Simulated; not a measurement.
# Mn3ZnN (Pm-3m): single point, by script

What energy and properties does Mn3ZnN (Pm-3m) have at the given structure? A script is to give a single point; the system is Mn3ZnN (Pm-3m).

All numbers are computed with an electronic-structure code, driven from Python. Level of theory: DFT PBEsol, plane waves, PAW.

## 1. The system

The structure is cubic, space group Pm-3m (No. 221). Conventional cell: a = 3.902 Å, b = 3.902 Å, c = 3.902 Å, α = 90.00°, β = 90.00°, γ = 90.00°. Mn (site symmetry 4/mmm) has 2 N at 1.95 Å as nearest neighbours. Around Zn (site symmetry m-3m) lie 12 Mn at 2.76 Å. N (site symmetry m-3m) is surrounded by 6 Mn at 1.95 Å.

No structure file is read: the coordinates are typed or built in the script.

## 2. The code

Input file mn3znn_scf.py:

```python
from dataclasses import dataclass
import warnings

import dft as az
import numpy as np
from pymatgen.core import Structure


@dataclass
class Options:
    kmesh: tuple[int, ...] = (6, 6, 6)
    xc: str = 'PBEsol'
    smearing: str = 'cold'
    cutoff: int = 510


cfg = Options()

warnings.simplefilter('ignore', az.DeckWarning)

structure = (
    az.Lattice.of((3.902, 0.0, 0.0), (0.0, 3.902, 0.0), (0.0, 0.0, 3.902))
    .atom('Mn', (0.0, 0.5, 0.5))
    .atom('Mn', (0.5, 0.0, 0.5))
    .atom('Mn', (0.5, 0.5, 0.0))
    .atom('Zn', (0.0, 0.0, 0.0))
    .atom('N', (0.5, 0.5, 0.5))
    .moments(Mn=4)
)

calc = (
    structure.calculation()
    .kpoints(mesh=cfg.kmesh)
    .pseudopotentials('paw')
    .functional(cfg.xc)
    .occupations(cfg.smearing)
    .spin(az.SpinTreatment.COLLINEAR)
    .basis(cfg.cutoff)
    .density_of_states(energy_step=0.1, projected=True)
    .potential()
)
outcome = calc.run(threads=1)
summary = outcome.report

energy = summary['free_energy_ev']
print('Mn3ZnN: {:.6f} eV = {:.6f} Ry = {:.6f} Ha'.format(energy, energy / 13.605693, energy / 27.211386))
print('Fermi level {:.4f} eV, {} k-points, {} symmetry operations'.format(summary['fermi_energy_ev'], summary['n_kpoints'], summary['n_symmetry_ops']))

final = Structure(outcome.lattice.cell_ang, [s.symbol for s in outcome.lattice.sites], [s.position_frac for s in outcome.lattice.sites])
distances = np.array([n.nn_distance for shell in final.get_all_neighbors(6.0) for n in shell])
values, counts = np.unique(distances.round(2), return_counts=True)
print('distance (A)  neighbours per atom')
for value, count in list(zip(values, counts))[:14]:
    print(f'{value:10.2f} {count / len(final):10.2f}')

dos = outcome.density_of_states()
energy = np.asarray(dos.energies_ev) - dos.fermi_ev
window = (energy > -12) & (energy < 4)
for index, site in enumerate(outcome.projected_density_of_states().sites):
    for shell in site.shells:
        if shell.l == 2:
            g = sum(np.sum(part.g_bin_mean_per_ev, axis=0) for part in shell.curves)[window]
            if g.sum() > 1e-6:
                centre = (g * energy[window]).sum() / g.sum()
                width = np.sqrt((g * (energy[window] - centre) ** 2).sum() / g.sum())
                print(f'site {index} {site.species} {shell.label}: centre {centre:.3f} eV, rms width {width:.3f} eV')

v = outcome.potential()
line = v.v_es_ev.mean(axis=(0, 1))
print('planar mean of the electrostatic potential along the third grid axis (eV):')
print(np.round(line[:: max(len(line) // 12, 1)], 3))

print('site moments (muB):', [round(m, 2) for m in summary['site_moments_mub']])
print('electrons up, down:', [round(n, 3) for n in summary['spin_occupation_sums']])
```

## 3. The run

Launch:

```console
$ python mn3znn_scf.py
```

What it wrote:

```text
RunWarning: an SCF from ferrimagnetic starting moments (-4.00, 4.00, 4.00, 0.00, 0.00 Bohr magnetons, atom by atom) was not made, by what the run has read of turns of its moments that order reads lower: the deck asks for what bars it, or types moments that do (magnetization.spin_polarized, in the input reference, names some of the keys), or the run goes by scf.lower_state_search: light, the [...]
Mn3ZnN: -15266.538381 eV = -1122.069885 Ry = -561.034943 Ha
Fermi level 14.8759 eV, 20 k-points, 48 symmetry operations
distance (A)  neighbours per atom
      1.95       2.40
      2.76       9.60
      3.38       3.20
      3.90       6.00
      4.36       9.60
      4.78      19.20
      5.52      12.00
      5.85      12.00
site 0 Mn 3D: centre -0.829 eV, rms width 2.308 eV
site 1 Mn 3D: centre -0.829 eV, rms width 2.308 eV
site 2 Mn 3D: centre -0.829 eV, rms width 2.308 eV
site 3 Zn 3D: centre -6.810 eV, rms width 0.802 eV
planar mean of the electrostatic potential along the third grid axis (eV):
[ 2.956  4.413  8.22  12.296 13.18   9.11   2.018 -3.035 -3.035  2.018
  9.11  13.18  12.296  8.22   4.413]
site moments (muB): [1.96, 1.96, 1.96, -0.08, -0.13]
electrons up, down: [34.243, 27.757]
```

Caution: the run may have ended on a state that is not the lowest.

(Warnings from the package without file and line, shortened.)

It took 21 s on 1 thread of Arm Neoverse V2, shared host; peak memory 0.53 GiB.

Lines on the test bed's own set-up are left out of the output.

## 4. What the engine kept of the run

From the engine's report, whether the script printed it or not:

```tsv
item	value
SCF cycles in all	23
k-points solved	20
plane waves	1551
bands	45
valence electrons	62
free energy (eV)	-15266.53838
Fermi level (eV)	14.876
```

## 5. The same input on the command line

Run from a file, the same calculation prints its log.

Input file input.yaml:

```yaml
crystal:
  lattice:
    - [3.902, 0.0, 0.0]
    - [0.0, 3.902, 0.0]
    - [0.0, 0.0, 3.902]
  atoms:
    - { symbol: Mn, position: [0.0, 0.5, 0.5] }
    - { symbol: Mn, position: [0.5, 0.0, 0.5] }
    - { symbol: Mn, position: [0.5, 0.5, 0.0] }
    - { symbol: Zn, position: [0.0, 0.0, 0.0] }
    - { symbol: "N", position: [0.5, 0.5, 0.5] }
basis:
  ecutwfc: 510.0
kpoints:
  mp_grid: { grid: [6, 6, 6] }
hamiltonian:
  xc: pbesol
  pseudopotentials: { kind: paw }
magnetization:
  spin_polarized: true
  per_species: { Mn: 4.0 }
scf:
  occupations: { method: cold }
output:
  write_potential: true
  dos: { de: 0.1, projected: true }
```

Launch:

```console
$ dft run input.yaml --threads 1 --pin off --max-ram 3072MiB --backend cpu --events-out ev --progress --plain --runs-dir out
```

What it wrote, cut to the lines that bear on the results:

```text
Warning: RAYON_NUM_THREADS=1 ignored (pool sized by the plan → 1); use --threads N
[...]
Pseudopotentials: kind: paw
Pseudopotential: Mn, paw, valence charge 15, recommended cutoff 420 eV (normal), Mn.paw
Pseudopotential: Zn, paw, valence charge 12, recommended cutoff 420 eV (normal), Zn.paw
Pseudopotential: N, paw, valence charge 5, recommended cutoff 420 eV (normal), N.paw
Functional definition: PBEsol
[...]
Crystal: 5 atoms, lattice volume = 59.410 Å³
Basis set: ecut = 510 eV, 1551 PW (Γ)
Bands: 45, of which v1, the nominal top of the filled ones, is band 31 counted from 1 (30 counted from 0)
Symmetry: 48 space group operations
Space group: Pm-3m (ITA 221), of the structure as read, at distance tolerance 3.9e-5 Å
Magnetic group: BNS 221.92 (UNI 1594), of the structure as read, at distance tolerance 3.9e-5 Å
k-points: 20 of 216
[...]
Starting moments: Σ|m| = 12 μB on 3 of 5 sites
[...]
WARN: an SCF from ferrimagnetic starting moments (-4.00, 4.00, 4.00, 0.00, 0.00 Bohr magnetons, atom by atom) was not made, by what the run has read of turns of its moments that order reads lower: the deck asks for what bars it, or types moments that do (magnetization.spin_polarized, in [...]
this state was not tested for a lower state beside it, because cold or Methfessel-Paxton smearing, or corrected tetrahedra, fill the levels in a way that the test cannot read (fill_not_monotonic; see scf.lower_state_search)
SCF converged after 23 iterations
Magnetization: 6.4866 μB (34.2433 up, 27.7567 down)
Absolute magnetization: 7.1461 μB (∫|ρ↑−ρ↓|, with the PAW one-centre terms)
Spin contamination: 0.1226 ħ² per cell (⟨S²⟩ above its minimum at these occupations)
Per-site moments (μB) at R_I (Å): [(1.9611069397643168, 0.8047875000000001), (1.961106939764319, 0.8047875000000001), (1.9611069397643173, 0.8047875000000001), (-0.0836154836911068, 1.1381413973283372), (-0.12790875920409497, 0.8047875000000001)]
Free energy (F): -15266.538381 eV
[...]
E sigma→0 (E₀):  -15266.539238 eV
Entropy (-TS):   0.002568 eV (0.514 meV/atom)
Fermi energy:    14.875923 eV
[...]
--- Band table (eV; the first three rows and the last of 40) ---
[...]
```

Caution: the run may have ended on a state that is not the lowest.

It took 21 s on 1 thread of Arm Neoverse V2, shared host; peak memory 0.44 GiB.

Script and command line differ by 0.000 meV in the energy.

## 6. Results

| quantity | value |
| --- | --- |
| free energy | -15266.5384 eV (-3053.3077 eV/atom) |
| gap on the mesh | none |
| moment, net / absolute | 6.49 / 7.15 μB per cell |

The mesh shows no gap. Reading the output:
- For a metal this k-point mesh is coarse: on a finer one energies can move by several to tens of meV an atom and pressures by half a GPa or more, differences at one mesh by less.
- Only differences from the Fermi energy are physical; the zero of the scale is a convention.
- Projections exist only for the shells that the potentials hold, some of them semicore, and samples at single energies can miss narrow peaks.
- The density of states is complete only as far up as bands were computed.
- A band centre counts only the states inside the window taken.
